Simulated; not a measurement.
# C₄H₁₁Cl₂GaSi: one molecule under many settings

How do the results and run time of C₄H₁₁Cl₂GaSi respond when the settings are drawn wide?

Program: an electronic-structure code, Gaussian basis. Level of theory: the settings change from run to run. These are calculated values, not measurements.

## Step 1: The relaxed structure

The geometry comes from an earlier relaxation with PBE0-D4 in a triple-zeta def2 set; it is a stationary point, not always the lowest conformer.

19 atoms, charge 0, spin multiplicity 1.

Atoms are counted from 1 here; the program's logs count them from 0.

Bond lengths: C1–Si2 1.872 Å, C1–H9 1.094 Å, C1–H10 1.093 Å, C1–H11 1.093 Å, Si2–C3 1.876 Å, Si2–C4 1.870 Å, Si2–C5 1.888 Å, C3–H12 1.095 Å, C3–H13 1.093 Å, C3–H14 1.093 Å, C4–H15 1.093 Å, C4–H16 1.093 Å, C4–H17 1.093 Å, C5–Ga6 1.934 Å, C5–H18 1.093 Å, C5–H19 1.094 Å, Ga6–Cl7 2.141 Å, Ga6–Cl8 2.143 Å. Angles: Si2–C1–H9 110.9°, Si2–C1–H10 111.1°, Si2–C1–H11 111.2°, H9–C1–H10 107.8°, H9–C1–H11 107.8°, H10–C1–H11 107.9°, C1–Si2–C3 109.9°, C1–Si2–C4 110.5°, C1–Si2–C5 109.1°, C3–Si2–C4 109.9°, C3–Si2–C5 108.7°, C4–Si2–C5 108.7°, Si2–C3–H12 112.0°, Si2–C3–H13 111.6°, Si2–C3–H14 110.8°, H12–C3–H13 107.6°, H12–C3–H14 106.9°, H13–C3–H14 107.7° and more.

## Step 2: wPBEh/def2-SVP

Set apart from the defaults: atoms shaken by 0.03 Å, the search for lower states set to off.

The input, in.yaml:

```yaml
crystal:
  periodic: [false, false, false]
  atoms:
    - {symbol: C, position_ang: [-0.637444, -2.164987, 0.021725]}
    - {symbol: Si, position_ang: [-0.104225, -0.448244, 0.167446]}
    - {symbol: C, position_ang: [1.728857, -0.304234, 0.093920]}
    - {symbol: C, position_ang: [-0.603283, 0.253643, 1.812658]}
    - {symbol: C, position_ang: [-0.908719, 0.620577, -1.224935]}
    - {symbol: Ga, position_ang: [0.002798, 2.231366, -1.380062]}
    - {symbol: Cl, position_ang: [1.506986, 2.681972, -2.930194]}
    - {symbol: Cl, position_ang: [-0.244449, 3.966872, -0.016894]}
    - {symbol: H, position_ang: [-0.189206, -2.842865, 0.840985]}
    - {symbol: H, position_ang: [-1.745695, -2.357258, 0.092252]}
    - {symbol: H, position_ang: [-0.291905, -2.648286, -0.890498]}
    - {symbol: H, position_ang: [2.144357, 0.623306, 0.252019]}
    - {symbol: H, position_ang: [2.125440, -0.652883, -0.967135]}
    - {symbol: H, position_ang: [2.232800, -0.994562, 0.790458]}
    - {symbol: H, position_ang: [-0.206165, -0.280238, 2.621762]}
    - {symbol: H, position_ang: [-1.797646, 0.192700, 1.930175]}
    - {symbol: H, position_ang: [-0.330288, 1.298612, 1.936071]}
    - {symbol: H, position_ang: [-0.760325, 0.048737, -2.201721]}
    - {symbol: H, position_ang: [-1.894979, 0.732206, -0.999895]}
basis:
  gaussian: {orbitals: def2-SVP}
hamiltonian: {xc: {name: wPBEh}}
scf: {lower_state_search: off}
output: {forces: true}
```

On the command line:

```
> dft run in.yaml --threads 4 --pin off --events-out ev --progress --plain --max-ram 46080MiB --backend cpu
```

Output (excerpt; [...] marks lines left out):

```text
Functional definition: wPBEh
  name "wPBEh"
  cite "Heyd, Scuseria & Ernzerhof, J. Chem. Phys. 118, 8207 (2003) doi:10.1063/1.1564060"
  cite "Krukau, Vydrov, Izmaylov & Scuseria, J. Chem. Phys. 125, 224106 (2006) doi:10.1063/1.2404663"
  cite "Heyd & Scuseria, J. Chem. Phys. 120, 7274 (2004) doi:10.1063/1.1668634"
  cite "Ernzerhof & Perdew, J. Chem. Phys. 109, 3313 (1998) doi:10.1063/1.476928"
  cite "Perdew, Burke & Ernzerhof, Phys. Rev. Lett. 77, 3865 (1996) doi:10.1103/PhysRevLett.77.3865"
  parent pbe
[...]
1958 factors; integrals over basis functions are off by at most 1.3e-3 eV
154 factors; integrals over basis functions are off by at most 2.6e-7 eV
[...]
mean field -89590.36811515 eV, -3292.3853016992 hartree, gradient 5.0e-6 eV, S^2 0.000000; 0 other end points of the search recorded, 0 dependent functions left out
[...]
reference -89590.36816401 eV, -3292.3853034949 hartree; 57, 57 occupied and 140, 140 virtual orbitals, 1958 factors
Total energy: -89590.36816401 eV, -3292.3853034949 hartree
Atom 0 at    -0.637444    -2.164987     0.021725 Å, force    -0.675449    -2.871550     1.205442 eV/Å
Atom 1 at    -0.104225    -0.448244     0.167446 Å, force    -0.264881     1.570578     0.182891 eV/Å
Atom 2 at     1.728857    -0.304234     0.093920 Å, force     0.761876    -3.634758    -2.842847 eV/Å
Atom 3 at    -0.603283     0.253643     1.812658 Å, force    -3.768283     0.661247    -0.947220 eV/Å
Atom 4 at    -0.908719     0.620577    -1.224935 Å, force     3.410561    -2.526323    -1.257804 eV/Å
Atom 5 at     0.002798     2.231366    -1.380062 Å, force     0.965308     2.212395    -0.218400 eV/Å
Atom 6 at     1.506986     2.681972    -2.930194 Å, force    -0.511667    -0.224826     0.554627 eV/Å
Atom 7 at    -0.244449     3.966872    -0.016894 Å, force     0.087983    -0.739881    -0.500549 eV/Å
Atom 8 at    -0.189206    -2.842865     0.840985 Å, force    -0.465856     1.070587    -0.809626 eV/Å
Atom 9 at    -1.745695    -2.357258     0.092252 Å, force     0.734867     0.401924    -0.118379 eV/Å
Atom 10 at    -0.291905    -2.648286    -0.890498 Å, force     0.066687    -0.050690    -0.577326 eV/Å
Atom 11 at     2.144357     0.623306     0.252019 Å, force     0.990606     2.853086     0.504564 eV/Å
Atom 12 at     2.125440    -0.652883    -0.967135 Å, force    -0.707935     0.652312     1.797237 eV/Å
Atom 13 at     2.232800    -0.994562     0.790458 Å, force    -0.167575    -0.014455     0.125601 eV/Å
Atom 14 at    -0.206165    -0.280238     2.621762 Å, force     0.848331    -1.155693     1.563253 eV/Å
Atom 15 at    -1.797646     0.192700     1.930175 Å, force     2.409513     0.190442    -0.198857 eV/Å
Atom 16 at    -0.330288     1.298612     1.936071 Å, force     0.088597     0.504675    -0.034497 eV/Å
Atom 17 at    -0.760325     0.048737    -2.201721 Å, force    -0.327089     0.643116     0.953506 eV/Å
Atom 18 at    -1.894979     0.732206    -0.999895 Å, force    -3.475594     0.457815     0.618382 eV/Å
Dipole moment:    -0.285124    -0.864506     0.162918 e Å
Checks for a lower state left out: stability, starts, cluster_reference, orbital_swaps, neighbouring_geometries, increment
```

Run time: 4.3 s. Hardware: 4 threads of AMD EPYC 7R13, shared host.

Largest force 4.677 eV/Å, dipole 4.44 D.

## Step 3: rPW86-PBE/ANO-RCC-VTZP

Options: D3(BJ) with three-body dispersion, relativity set to scalar, high accuracy, the search for lower states set to off.

The input, in.yaml:

```yaml
crystal:
  periodic: [false, false, false]
  atoms:
    - {symbol: C, position_ang: [-0.644778, -2.224801, 0.023538]}
    - {symbol: Si, position_ang: [-0.093739, -0.444052, 0.190916]}
    - {symbol: C, position_ang: [1.774162, -0.338533, 0.057374]}
    - {symbol: C, position_ang: [-0.657212, 0.266318, 1.826483]}
    - {symbol: C, position_ang: [-0.857694, 0.573247, -1.204732]}
    - {symbol: Ga, position_ang: [0.029238, 2.281887, -1.390712]}
    - {symbol: Cl, position_ang: [1.488574, 2.689193, -2.902797]}
    - {symbol: Cl, position_ang: [-0.268355, 3.910311, -0.029918]}
    - {symbol: H, position_ang: [-0.233687, -2.837309, 0.830823]}
    - {symbol: H, position_ang: [-1.734168, -2.305133, 0.064161]}
    - {symbol: H, position_ang: [-0.311646, -2.654034, -0.924986]}
    - {symbol: H, position_ang: [2.142307, 0.676209, 0.243047]}
    - {symbol: H, position_ang: [2.124407, -0.641610, -0.933101]}
    - {symbol: H, position_ang: [2.253413, -0.989878, 0.793297]}
    - {symbol: H, position_ang: [-0.204878, -0.275224, 2.661645]}
    - {symbol: H, position_ang: [-1.743028, 0.196108, 1.933219]}
    - {symbol: H, position_ang: [-0.382021, 1.320161, 1.922278]}
    - {symbol: H, position_ang: [-0.762985, 0.049164, -2.159630]}
    - {symbol: H, position_ang: [-1.917902, 0.747965, -1.000896]}
basis:
  gaussian: {orbitals: ANO-RCC-VTZP}
hamiltonian: {xc: {name: rPW86-PBE}, dispersion: d3bjatm, pseudopotentials: {relativity: scalar}}
accuracy: high
scf: {lower_state_search: off}
output: {forces: true}
```

On the command line:

```
> dft run in.yaml --threads 4 --pin off --events-out ev --progress --plain --max-ram 46080MiB --backend cuda --devices 0, --max-vram 37GiB
```

Output (excerpt; [...] marks lines left out):

```text
Functional definition: rPW86-PBE
  name "rPW86-PBE"
  cite "Murray, Lee & Langreth, J. Chem. Theory Comput. 5, 2754 (2009) doi:10.1021/ct900365q"
  cite "Perdew, Burke & Ernzerhof, Phys. Rev. Lett. 77, 3865 (1996) doi:10.1103/PhysRevLett.77.3865"
  parent pbe
[...]
7864 factors; integrals over basis functions are off by at most 4.4e-9 eV
[...]
mean field -90313.95656339 eV, -3318.9766867062 hartree, gradient 4.4e-8 eV, S^2 0.000000; 0 other end points of the search recorded, 0 dependent functions left out
[...]
reference -90313.95658910 eV, -3318.9766876508 hartree; 57, 57 occupied and 362, 362 virtual orbitals, 7864 factors
Total energy: -90314.55575695 eV, -3318.9987066632 hartree
Relativity: scalar
Atom 0 at    -0.644778    -2.224801     0.023538 Å, force    -0.084341    -0.194077    -0.047640 eV/Å
[...]
Atom 11 at     2.142307     0.676209     0.243047 Å, force     0.021653     0.070181    -0.001807 eV/Å
Atom 12 at     2.124407    -0.641610    -0.933101 Å, force     0.038498    -0.017607    -0.063806 eV/Å
Atom 13 at     2.253413    -0.989878     0.793297 Å, force     0.044410    -0.048202     0.047758 eV/Å
Atom 14 at    -0.204878    -0.275224     2.661645 Å, force     0.025155    -0.031923     0.066603 eV/Å
Atom 15 at    -1.743028     0.196108     1.933219 Å, force    -0.078849     0.001803     0.023661 eV/Å
Atom 16 at    -0.382021     1.320161     1.922278 Å, force     0.014387     0.073306     0.011944 eV/Å
Atom 17 at    -0.762985     0.049164    -2.159630 Å, force     0.002500     0.010956    -0.065298 eV/Å
Atom 18 at    -1.917902     0.747965    -1.000896 Å, force    -0.048526     0.046463    -0.014001 eV/Å
Dipole moment:    -0.278209    -0.679757     0.151821 e Å
Checks for a lower state left out: stability, starts, cluster_reference, orbital_swaps, neighbouring_geometries, increment
```

It took 86 s on 1 × H100 (card shared with other runs) with 4 threads of AMD EPYC 7R13, shared host; peak host memory 2.9 GiB.

Largest force 0.472 eV/Å, dipole 3.60 D.

## Step 4: SVWN5/def2-TZVPP

Options: atoms shaken by 0.15 Å, density fitting with def2-universal-jkfit, high accuracy.

The input, in.yaml:

```yaml
crystal:
  periodic: [false, false, false]
  atoms:
    - {symbol: C, position_ang: [-0.813757, -2.241957, -0.239256]}
    - {symbol: Si, position_ang: [-0.124557, -0.499536, 0.402089]}
    - {symbol: C, position_ang: [1.837991, -0.233318, 0.100106]}
    - {symbol: C, position_ang: [-0.409056, -0.010790, 1.779597]}
    - {symbol: C, position_ang: [-0.807201, 0.471545, -1.359199]}
    - {symbol: Ga, position_ang: [0.177957, 2.404022, -1.301067]}
    - {symbol: Cl, position_ang: [1.293898, 2.571836, -3.175268]}
    - {symbol: Cl, position_ang: [-0.048035, 3.866080, -0.090718]}
    - {symbol: H, position_ang: [-0.268785, -2.816379, 0.902161]}
    - {symbol: H, position_ang: [-1.719981, -2.409869, -0.046617]}
    - {symbol: H, position_ang: [-0.411808, -2.798486, -1.006642]}
    - {symbol: H, position_ang: [2.121031, 0.802625, 0.047150]}
    - {symbol: H, position_ang: [2.162391, -0.584203, -0.964539]}
    - {symbol: H, position_ang: [2.587233, -0.911151, 0.752304]}
    - {symbol: H, position_ang: [-0.050432, -0.186055, 2.443890]}
    - {symbol: H, position_ang: [-1.639730, 0.106649, 1.477801]}
    - {symbol: H, position_ang: [-0.479464, 1.422731, 2.064422]}
    - {symbol: H, position_ang: [-0.680937, 0.024593, -2.174763]}
    - {symbol: H, position_ang: [-2.127290, 0.645891, -0.989884]}
basis:
  gaussian: {orbitals: def2-TZVPP, fitting: {mean_field: def2-universal-jkfit}}
hamiltonian: {xc: {name: SVWN5}}
accuracy: high
output: {forces: true}
```

Same command.

Output (excerpt; [...] marks lines left out):

```text
Functional definition: SVWN5
  name "SVWN5"
  cite "Dirac, Proc. Camb. Phil. Soc. 26, 376 (1930) doi:10.1017/S0305004100016108"
  cite "Slater, Phys. Rev. 81, 385 (1951) doi:10.1103/PhysRev.81.385"
  cite "Vosko, Wilk & Nusair, Can. J. Phys. 58, 1200 (1980) doi:10.1139/p80-159"
[...]
1148 factors; integrals over basis functions are off by at most 1.4e0 eV
[...]
mean field -89388.04446409 eV, -3284.9500446628 hartree, gradient 6.0e-8 eV, S^2 0.000000; 0 other end points of the search recorded, 0 dependent functions left out
[...]
reference -89388.04446911 eV, -3284.9500448472 hartree; 57, 57 occupied and 395, 395 virtual orbitals, 1148 factors
Total energy: -89388.04446911 eV, -3284.9500448472 hartree
Atom 0 at    -0.813757    -2.241957    -0.239256 Å, force     8.891061     2.110132     5.729309 eV/Å
[...]
Atom 9 at    -1.719981    -2.409869    -0.046617 Å, force    -7.876051    -1.156692     1.342969 eV/Å
Atom 10 at    -0.411808    -2.798486    -1.006642 Å, force     1.221689    -0.911693    -2.039764 eV/Å
Atom 11 at     2.121031     0.802625     0.047150 Å, force     0.242884     0.987910     0.605618 eV/Å
Atom 12 at     2.162391    -0.584203    -0.964539 Å, force    -0.740178     0.325704     1.264596 eV/Å
Atom 13 at     2.587233    -0.911151     0.752304 Å, force    -1.490509     1.713034    -0.856796 eV/Å
Atom 14 at    -0.050432    -0.186055     2.443890 Å, force    11.920262    -7.492031    25.321168 eV/Å
Atom 15 at    -1.639730     0.106649     1.477801 Å, force     2.084400    -0.956706     2.259574 eV/Å
Atom 16 at    -0.479464     1.422731     2.064422 Å, force     0.722439    -3.635958    -1.434964 eV/Å
Atom 17 at    -0.680937     0.024593    -2.174763 Å, force     1.034964    -4.029505    -7.092028 eV/Å
Atom 18 at    -2.127290     0.645891    -0.989884 Å, force     3.737510    -0.369083    -1.470044 eV/Å
Dipole moment:    -0.392942    -0.293803     0.796493 e Å
```

Wall time 2.2 s (1 × H100 (card shared with other runs) with 4 threads of AMD EPYC 7R13, shared host).

Largest force 28.972 eV/Å, dipole 4.49 D.

## Step 5: wB97M-V/x2c-TZVPPall

Options: high accuracy.

The input, in.yaml:

```yaml
crystal:
  periodic: [false, false, false]
  atoms:
    - {symbol: C, position_ang: [-0.644778, -2.224801, 0.023538]}
    - {symbol: Si, position_ang: [-0.093739, -0.444052, 0.190916]}
    - {symbol: C, position_ang: [1.774162, -0.338533, 0.057374]}
    - {symbol: C, position_ang: [-0.657212, 0.266318, 1.826483]}
    - {symbol: C, position_ang: [-0.857694, 0.573247, -1.204732]}
    - {symbol: Ga, position_ang: [0.029238, 2.281887, -1.390712]}
    - {symbol: Cl, position_ang: [1.488574, 2.689193, -2.902797]}
    - {symbol: Cl, position_ang: [-0.268355, 3.910311, -0.029918]}
    - {symbol: H, position_ang: [-0.233687, -2.837309, 0.830823]}
    - {symbol: H, position_ang: [-1.734168, -2.305133, 0.064161]}
    - {symbol: H, position_ang: [-0.311646, -2.654034, -0.924986]}
    - {symbol: H, position_ang: [2.142307, 0.676209, 0.243047]}
    - {symbol: H, position_ang: [2.124407, -0.641610, -0.933101]}
    - {symbol: H, position_ang: [2.253413, -0.989878, 0.793297]}
    - {symbol: H, position_ang: [-0.204878, -0.275224, 2.661645]}
    - {symbol: H, position_ang: [-1.743028, 0.196108, 1.933219]}
    - {symbol: H, position_ang: [-0.382021, 1.320161, 1.922278]}
    - {symbol: H, position_ang: [-0.762985, 0.049164, -2.159630]}
    - {symbol: H, position_ang: [-1.917902, 0.747965, -1.000896]}
basis:
  gaussian: {orbitals: x2c-TZVPPall}
hamiltonian: {xc: {name: wB97M-V}}
accuracy: high
output: {forces: true}
```

The command is unchanged.

Output (excerpt; [...] marks lines left out):

```text
Functional definition: wB97M-V
  name "wB97M-V"
  cite "Mardirossian & Head-Gordon, J. Chem. Phys. 144, 214110 (2016) doi:10.1063/1.4952647"
  cite "Becke, J. Chem. Phys. 107, 8554 (1997) doi:10.1063/1.475007"
  cite "Vydrov & Van Voorhis, J. Chem. Phys. 133, 244103 (2010) doi:10.1063/1.3521275"
  # Of w^i u^j: cxij and so on, Table III.
[...]
  gx(w, u) = 1 - cx + cx01*u + cx10*w
  gss(w, u) = css00 + css04*u^4 + css10*w + css20*w^2 + css43*w^4*u^3
  gos(w, u) = cos00 + cos10*w + (cos20 + cos21*u)*w^2 + (cos60 + cos61*u)*w^6
[...]
      + integral(e_c_pw_mod_opposite_spin*gos(b97_w_opposite, b97_u_opposite)) + vv10(b, c)
7869 factors; integrals over basis functions are off by at most 2.6e-7 eV
859 factors; integrals over basis functions are off by at most 2.6e-9 eV
[...]
Atom 9 at    -1.734168    -2.305133     0.064161 Å, force     0.069800     0.004614    -0.002476 eV/Å
Atom 10 at    -0.311646    -2.654034    -0.924986 Å, force    -0.021212     0.028265     0.060663 eV/Å
Atom 11 at     2.142307     0.676209     0.243047 Å, force    -0.025267    -0.046150    -0.012188 eV/Å
Atom 12 at     2.124407    -0.641610    -0.933101 Å, force    -0.022770     0.019711     0.056125 eV/Å
Atom 13 at     2.253413    -0.989878     0.793297 Å, force    -0.031535     0.041306    -0.047001 eV/Å
Atom 14 at    -0.204878    -0.275224     2.661645 Å, force    -0.027623     0.035197    -0.052759 eV/Å
Atom 15 at    -1.743028     0.196108     1.933219 Å, force     0.066737     0.004178    -0.008027 eV/Å
Atom 16 at    -0.382021     1.320161     1.922278 Å, force    -0.013315    -0.058928    -0.007981 eV/Å
Atom 17 at    -0.762985     0.049164    -2.159630 Å, force    -0.007175     0.036716     0.065827 eV/Å
Atom 18 at    -1.917902     0.747965    -1.000896 Å, force     0.073293    -0.009575    -0.016253 eV/Å
Dipole moment:    -0.274447    -0.630908     0.126773 e Å
```

Run time: 21 s. Hardware: 1 × H100 (card shared with other runs) with 4 threads of AMD EPYC 7R13, shared host; peak host memory 2.3 GiB.

Largest force 0.128 eV/Å, dipole 3.36 D.

## Step 6: SPW92/def2-SVP

Options: unrestricted orbitals, atoms shaken by 0.03 Å.

The input, in.yaml:

```yaml
crystal:
  periodic: [false, false, false]
  atoms:
    - {symbol: C, position_ang: [-0.692921, -2.257101, 0.027639]}
    - {symbol: Si, position_ang: [-0.110181, -0.434218, 0.165549]}
    - {symbol: C, position_ang: [1.779620, -0.365894, 0.110386]}
    - {symbol: C, position_ang: [-0.635599, 0.270478, 1.845022]}
    - {symbol: C, position_ang: [-0.825035, 0.564045, -1.235914]}
    - {symbol: Ga, position_ang: [0.035050, 2.264080, -1.369551]}
    - {symbol: Cl, position_ang: [1.518765, 2.696308, -2.867948]}
    - {symbol: Cl, position_ang: [-0.268401, 3.917300, -0.055260]}
    - {symbol: H, position_ang: [-0.227034, -2.893163, 0.816934]}
    - {symbol: H, position_ang: [-1.696360, -2.317983, 0.045739]}
    - {symbol: H, position_ang: [-0.287149, -2.653075, -0.938239]}
    - {symbol: H, position_ang: [2.128162, 0.669520, 0.265790]}
    - {symbol: H, position_ang: [2.089797, -0.612860, -0.960755]}
    - {symbol: H, position_ang: [2.201527, -0.955392, 0.804188]}
    - {symbol: H, position_ang: [-0.153334, -0.300066, 2.677184]}
    - {symbol: H, position_ang: [-1.714251, 0.187844, 1.893004]}
    - {symbol: H, position_ang: [-0.386452, 1.400871, 1.933511]}
    - {symbol: H, position_ang: [-0.766942, 0.010534, -2.182605]}
    - {symbol: H, position_ang: [-1.888710, 0.777020, -1.027017]}
basis:
  gaussian: {orbitals: def2-SVP}
magnetization: {spin_polarized: true, initial_magnetization: 0}
hamiltonian: {xc: {name: SPW92}}
output: {forces: true}
```

On the command line:

```
> dft run in.yaml --threads 4 --pin off --events-out ev --progress --plain --max-ram 46080MiB --backend cpu
```

Output (excerpt; [...] marks lines left out):

```text
Functional definition: SPW92
  name "SPW92"
  cite "Dirac, Proc. Camb. Phil. Soc. 26, 376 (1930) doi:10.1017/S0305004100016108"
  cite "Slater, Phys. Rev. 81, 385 (1951) doi:10.1103/PhysRev.81.385"
  cite "Perdew & Wang, Phys. Rev. B 45, 13244 (1992) doi:10.1103/PhysRevB.45.13244"
[...]
2211 factors; their error is unknown
[...]
mean field -89376.06756635 eV, -3284.5099017888 hartree, gradient 5.4e-5 eV, S^2 0.000000; 0 other end points of the search recorded, 0 dependent functions left out
[...]
reference -89376.06761130 eV, -3284.5099034409 hartree; 57, 57 occupied and 140, 140 virtual orbitals, 2211 factors
Total energy: -89376.06761130 eV, -3284.5099034409 hartree
Atom 0 at    -0.692921    -2.257101     0.027639 Å, force     5.138546     0.890813    -0.379026 eV/Å
Atom 1 at    -0.110181    -0.434218     0.165549 Å, force     0.503724    -0.771578     1.132366 eV/Å
[...]
Atom 9 at    -1.696360    -2.317983     0.045739 Å, force    -4.509490    -0.434654     0.082650 eV/Å
Atom 10 at    -0.287149    -2.653075    -0.938239 Å, force    -0.276501     0.052456     0.130807 eV/Å
Atom 11 at     2.128162     0.669520     0.265790 Å, force     0.049118     0.344905     0.149195 eV/Å
Atom 12 at     2.089797    -0.612860    -0.960755 Å, force     0.029563    -0.088292     0.950517 eV/Å
Atom 13 at     2.201527    -0.955392     0.804188 Å, force     2.053286    -2.857352     3.007482 eV/Å
Atom 14 at    -0.153334    -0.300066     2.677184 Å, force    -0.178429     0.201436    -0.168800 eV/Å
Atom 15 at    -1.714251     0.187844     1.893004 Å, force    -1.004481    -0.106226     0.359126 eV/Å
Atom 16 at    -0.386452     1.400871     1.933511 Å, force    -0.163935    -1.321226    -0.071093 eV/Å
Atom 17 at    -0.766942     0.010534    -2.182605 Å, force     0.157376    -0.102776    -0.426552 eV/Å
Atom 18 at    -1.888710     0.777020    -1.027017 Å, force    -0.301563    -0.006211     0.078255 eV/Å
Dipole moment:    -0.289389    -0.574035     0.110340 e Å
```

Wall time 3 s (4 threads of AMD EPYC 7R13, shared host).

Largest force 5.667 eV/Å, dipole 3.13 D, ⟨S²⟩ 0.000.

[end of part 1 of 2]
